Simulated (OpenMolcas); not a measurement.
# W³⁺ among point charges: CASSCF and CASPT2 levels and susceptibility, part 2 of 2

Aim: the splitting of the states of W³⁺ in the field of 6 point charges, its lowest levels with spin-orbit coupling and its magnetic susceptibility.

OpenMolcas 26.06; ANO-RCC-VDZP, DKH2, active space 3 electrons in 5 orbitals (5d), orbitals: per spin and parity. Surroundings: 6 point charges of -0.5 e arranged as a tetragonal octahedron (D4h), 2.02 Å from the ion, with the axial distance 2.202 Å. The steps go on from the part before.

### Step 6. CASPT2: IPEA 0.25, imaginary shift 0.1 (closed shells correlated: 4f 5s 5p)

The input, a.inp:

```
>>> COPY JOB001 $Project.JobIph
&CASPT2
Multistate=10 1 2 3 4 5 6 7 8 9 10
NoMult
Frozen=14 9
IPEA=0.25
Imaginary=0.1
MaxIter=60
WThr=0.0 0.3 0.05
PrWF=0.5
NoMix
>>> COPY JOB002 $Project.JobIph
&CASPT2
Multistate=40 1 2 3 4 5 6 7 8 9 10 11 12 13 14 15 16 17 18 19 20 21 22
23 24 25 26 27 28 29 30 31 32 33 34 35 36 37 38 39 40
NoMult
Frozen=14 9
IPEA=0.25
Imaginary=0.1
MaxIter=60
WThr=0.0 0.3 0.05
PrWF=0.5
NoMix
```

The log of the run:

```text
Orbital specifications:
      -----------------------

      Symmetry species                           1   2
                                                ag  au
      Frozen orbitals                           14   9
      Inactive orbitals                          1  10
      Active orbitals                            5   0
      Secondary orbitals                        16  13
      Deleted orbitals                           0   0
      Number of basis functions                 36  32
Type of calculation                        SS-CASPT2
      Fock operator                              state-specific
      IPEA shift                                 0.25
      Real shift                                 0.00
      Imaginary shift                            0.10
      The input orbitals will be transformed to quasi-canonical
Reference energy:      -16127.9792613748
      E2 (Non-variational):      -0.7737204130
      Shift correction:          -0.0001175063
      E2 (Variational):          -0.7738379192
      Total energy:          -16128.7530992940
      Residual norm:              0.0000000460
      Reference weight:           0.92399
      Contributions to the CASPT2 correlation energy
      Active & Virtual Only:         -0.0083001675
      One Inactive Excited:          -0.1120032540
      Two Inactive Excited:          -0.6534169915
Reference energy:      -16127.9617901520
      E2 (Non-variational):      -0.7740183365
      Shift correction:          -0.0001179955
      E2 (Variational):          -0.7741363320
      Total energy:          -16128.7359264839
      Residual norm:              0.0000001164
      Reference weight:           0.92391
      Contributions to the CASPT2 correlation energy
      Active & Virtual Only:         -0.0083368336
      One Inactive Excited:          -0.1126414573
      Two Inactive Excited:          -0.6530400457
::    CASPT2 Root  1     Total energy: -16128.75309929
::    CASPT2 Root  2     Total energy: -16128.73592648
::    CASPT2 Root  3     Total energy: -16128.73592648
::    CASPT2 Root  4     Total energy: -16128.73177078
::    CASPT2 Root  5     Total energy: -16128.72375701
::    CASPT2 Root  6     Total energy: -16128.72091170
::    CASPT2 Root  7     Total energy: -16128.72091170
::    CASPT2 Root  8     Total energy: -16128.68827214
::    CASPT2 Root  9     Total energy: -16128.68367643
::    CASPT2 Root 10     Total energy: -16128.68367642
Orbital specifications:
      -----------------------

      Symmetry species                           1   2
                                                ag  au
      Frozen orbitals                           14   9
      Inactive orbitals                          1  10
      Active orbitals                            5   0
      Secondary orbitals                        16  13
      Deleted orbitals                           0   0
      Number of basis functions                 36  32
Type of calculation                        SS-CASPT2
      Fock operator                              state-specific
      IPEA shift                                 0.25
      Real shift                                 0.00
      Imaginary shift                            0.10
      The input orbitals will be transformed to quasi-canonical
Reference energy:      -16127.9183878574
      E2 (Non-variational):      -0.7790066030
      Shift correction:          -0.0002353865
      E2 (Variational):          -0.7792419895
      Total energy:          -16128.6976298469
      Residual norm:              0.0000001773
      Reference weight:           0.91940
      Contributions to the CASPT2 correlation energy
      Active & Virtual Only:         -0.0125673038
      One Inactive Excited:          -0.1110821714
      Two Inactive Excited:          -0.6553571278
Reference energy:      -16127.9180908779
      E2 (Non-variational):      -0.7784976544
      Shift correction:          -0.0002122559
      E2 (Variational):          -0.7787099102
      Total energy:          -16128.6968007882
      Residual norm:              0.0000001448
      Reference weight:           0.92001
      Contributions to the CASPT2 correlation energy
      Active & Virtual Only:         -0.0122310211
      One Inactive Excited:          -0.1109813184
      Two Inactive Excited:          -0.6552853149
::    CASPT2 Root  1     Total energy: -16128.69762985
::    CASPT2 Root  2     Total energy: -16128.69680079
::    CASPT2 Root  3     Total energy: -16128.69495891
::    CASPT2 Root  4     Total energy: -16128.69479533
::    CASPT2 Root  5     Total energy: -16128.69479534
::    CASPT2 Root  6     Total energy: -16128.68686385
::    CASPT2 Root  7     Total energy: -16128.68471021
::    CASPT2 Root  8     Total energy: -16128.68471021
::    CASPT2 Root  9     Total energy: -16128.68464915
::    CASPT2 Root 10     Total energy: -16128.67743820
::    CASPT2 Root 11     Total energy: -16128.67743819
::    CASPT2 Root 12     Total energy: -16128.67428716
::    CASPT2 Root 13     Total energy: -16128.67331894
::    CASPT2 Root 14     Total energy: -16128.67246007
::    CASPT2 Root 15     Total energy: -16128.67246007
::    CASPT2 Root 16     Total energy: -16128.66913783
::    CASPT2 Root 17     Total energy: -16128.66788189
::    CASPT2 Root 18     Total energy: -16128.67008721
::    CASPT2 Root 19     Total energy: -16128.66362978
::    CASPT2 Root 20     Total energy: -16128.66362978
::    CASPT2 Root 21     Total energy: -16128.65298544
::    CASPT2 Root 22     Total energy: -16128.65298544
::    CASPT2 Root 23     Total energy: -16128.65599586
::    CASPT2 Root 24     Total energy: -16128.64946445
::    CASPT2 Root 25     Total energy: -16128.64815063
::    CASPT2 Root 26     Total energy: -16128.64815063
::    CASPT2 Root 27     Total energy: -16128.63908889
::    CASPT2 Root 28     Total energy: -16128.63530882
::    CASPT2 Root 29     Total energy: -16128.62645318
::    CASPT2 Root 30     Total energy: -16128.62669721
```

This run: 8.4 s of run time, 1 thread, shared host.

SS-CASPT2: lowest energy less the reference's lowest, -0.7738 hartree; reference weights 0.907 to 0.924.

States without spin-orbit coupling:

```csv
state,degeneracy,E (cm-1),free-ion L (%)
4B1,1,0,F (100)
4E,2,3769,F (99)
4B2,1,4681,F (100)
4A2,1,6440,F (91)
4E,2,7064,F (99)
2A1,1,12174,G (75)
2B1,1,12356,G (74)
2A2,1,12760,G (62)
2E,2,12796,G (64)
4A2,1,14228,P (91)
2A1,1,14537,G (99)
2E,2,15010,G (78)
2B2,1,15023,G (70)
4E,2,15237,P (98)
2E,2,16606,H (62)
2B2,1,17297,H (65)
2A2,1,17510,H (65)
2E,2,17698,H (56)
2A2,1,18219,P (66)
2B1,1,18427,H (53)
2A1,1,18703,H (53)
2E,2,19636,H (46)
2B2,1,21312,D (71)
2E,2,21972,H (78)
```

With spin-orbit coupling:

```tsv
E (cm-1)	Degeneracy	Label	2S+1	g
0	2	E3/2	4	0.66 1.25 1.25
310	2	E1/2	4	0.95 0.95 1.43
4650	2	E3/2	4	2.58 2.58 2.65
4790	2	E1/2	4	1.72 3.16 3.16
6030	2	E3/2	4	0.33 0.83 0.83
8030	2	E3/2	4	0.25 3.97 3.97
8420	2	E1/2	4	1.47 3.64 3.64
8720	2	E1/2	4	0.89 0.89 6.06
9630	2	E3/2	4	0.73 2.78 2.78
10830	2	E1/2	4	0.37 0.37 5.46
10830	2	E3/2	4	0.52 3.73 3.73
11390	2	E1/2	4	1.46 1.46 4.67
11770	2	E3/2	4	2.88 3.25 3.25
12750	2	E1/2	4	4.00 4.00 4.84
14090	2	E3/2	4	1.19 1.19 3.28
14160	2	E1/2	4	1.35 1.35 1.54
14460	2	E1/2	2	1.16 1.16 2.36
16670	2	E1/2	2	0.96 0.96 3.58
16870	2	E3/2	2	0.78 3.28 3.28
17660	2	E1/2	2	0.69 0.69 0.91
18210	2	E3/2	2	1.79 2.96 2.96
18370	2	E1/2	2	1.35 1.35 3.69
18950	2	E3/2	2	1.13 1.13 2.91
19610	2	E1/2	2	0.67 0.67 1.62
```

Powder χT (cm³ K/mol): 0.11 at 2 K, 0.11 at 5 K, 0.11 at 10 K, 0.11 at 20 K, 0.12 at 50 K, 0.13 at 100 K, 0.14 at 150 K, 0.14 at 200 K, 0.15 at 250 K, 0.16 at 300 K.

### Step 7. The methods side by side

A. CASSCF
B. SS-CASPT2, IPEA 0.25, imaginary shift 0.1 (closed shells correlated: 4f 5s 5p)

```csv
method,ground state,first state of that spin (cm-1),first gap with spin-orbit (cm-1),χT at 300 K
A,4B1,4E 3834,304.1,0.17
B,4B1,4E 3769,306.6,0.16
```

### Step 8. Summary of results

What follows sums up all 2 parts.

```
                                            quantity                                                                           value
                                              method  SS-CASPT2, IPEA 0.25, imaginary shift 0.1 (closed shells correlated: 4f 5s 5p)
                              spin-free ground state                                                 4B1, 1-fold in its orbital part
first state of the same spin within the active space                                                                 4E at 3770 cm⁻¹
                                        lowest level                                               2-fold E3/2, g = 0.66, 1.25, 1.25
                                          next level                                                                      306.6 cm⁻¹
                                         χT at 300 K                                                                  0.16 cm³ K/mol
                           effective moment at 300 K                                                                         1.14 μB
```

Cost by method:

```csv
method,time of its own steps,time with the reference
A. CASSCF,12 s,12 s
"B. SS-CASPT2, IPEA 0.25, imaginary shift 0.1, +4f 5s 5p",8.4 s,20 s
```

Times are of one thread on a shared host.

The spin-free ground state (4B1) comes to 100 % from free-ion F terms and keeps the highest spin of the shell. χT at 300 K is 0.16, against 1.88 cm³ K/mol for the spin alone, so spin-orbit coupling lowers it. The field of point charges can differ much from that of real complexes. Point charges carry no covalency, so the field is a model and not that of real ligands.

Cost: of two timed runs behind this, the shorter took 8.4 s of wall time and the longer 12 s, on one thread (processor not recorded).
